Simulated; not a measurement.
# BGeH₃ (triplet): inputs that go wrong at a displaced geometry (v1)

1 input is run for BGeH₃ (triplet) as typed; the log has to tell whether the result can be used and what must change.

The runs use an electronic-structure code, Gaussian basis; the settings change from run to run.

25 further runs of the same task are left out: 2 for a known fault of the program, 7 that didn't finish, 16 set aside as unsound or not needed.

### 1 What is computed

The geometry is a PBE0/def2-TZVP stationary point (not a proven minimum) with its atoms shifted at random (size 0.040 Å). No spin-orbit coupling is included. 

5 atoms, charge 0, spin multiplicity 3.

Atoms are counted from 1 here; the program's logs count them from 0.

Bond lengths: Ge1–B2 1.960 Å, Ge1–H3 1.552 Å, Ge1–H4 1.536 Å, B2–H5 1.250 Å. Angles: B2–Ge1–H3 126.3°, B2–Ge1–H4 120.6°, H3–Ge1–H4 113.1°, Ge1–B2–H5 134.9°.

### 2 Attempt 1

in.yaml reads:

```yaml
crystal:
  periodic: [false, false, false]
  atoms:
    - {symbol: Ge, position_ang: [0.001346, 0.017080, 0.257935]}
    - {symbol: B, position_ang: [0.000513, -0.183780, -1.691585]}
    - {symbol: H, position_ang: [0.048477, 1.355304, 1.043143]}
    - {symbol: H, position_ang: [-0.054300, -1.216159, 1.171810]}
    - {symbol: H, position_ang: [-0.096684, 0.601168, -2.660065]}
basis:
  gaussian: {orbitals: cc-pVDZ}
magnetization: {spin_polarized: false, initial_magnetization: 2}
correlation: {active_space: {window: {electrons: 2, orbitals: 200}}}
```

Command:

```
dft run in.yaml --threads 1 --pin off --events-out ev --progress --plain --max-ram 2393MiB
```

The program printed:

```text
Functional definition: HF
  name "HF"
  cite "Fock, Z. Phys. 61, 126 (1930) doi:10.1007/BF01340294"
  parent pbe
  exchange = exact_x
  correlation = 0
590 factors; integrals over basis functions are off by at most 1.1e-3 eV
mean field evaluation 1: about -57187.6450 eV, gradient 1.1e1 eV
mean field evaluation 2: about -57187.6658 eV, gradient 1.1e1 eV
mean field evaluation 4: about -57188.8064 eV, gradient 1.5e0 eV
mean field evaluation 8: about -57188.8267 eV, gradient 6.2e-2 eV
mean field -57188.82683555 eV, -2101.6506222273 hartree, gradient 4.4e-6 eV, S^2 2.000000; 0 other end points of the search recorded, 0 dependent functions left out
reference -57188.82683555 eV, -2101.6506222273 hartree; 21, 19 occupied and 35, 37 virtual orbitals, 590 factors
Error: 2 electrons in 200 orbitals form no window around the highest filled level of the reference
```

Wall time 0.57 s (1 thread of Arm Neoverse V2, shared host).

What is wrong: The run stopped with an error. The active window can't be built from these electrons and orbitals. To mend it, choose counts that fit the spin, the electrons and the basis.

### 3 Summary

```tsv
attempt	level	ended	cause	time
1	CASSCF(2,200)/cc-pVDZ	stopped by an error	the active window can't be built from these electrons and orbitals	0.57 s
```

1 stopped by an error.
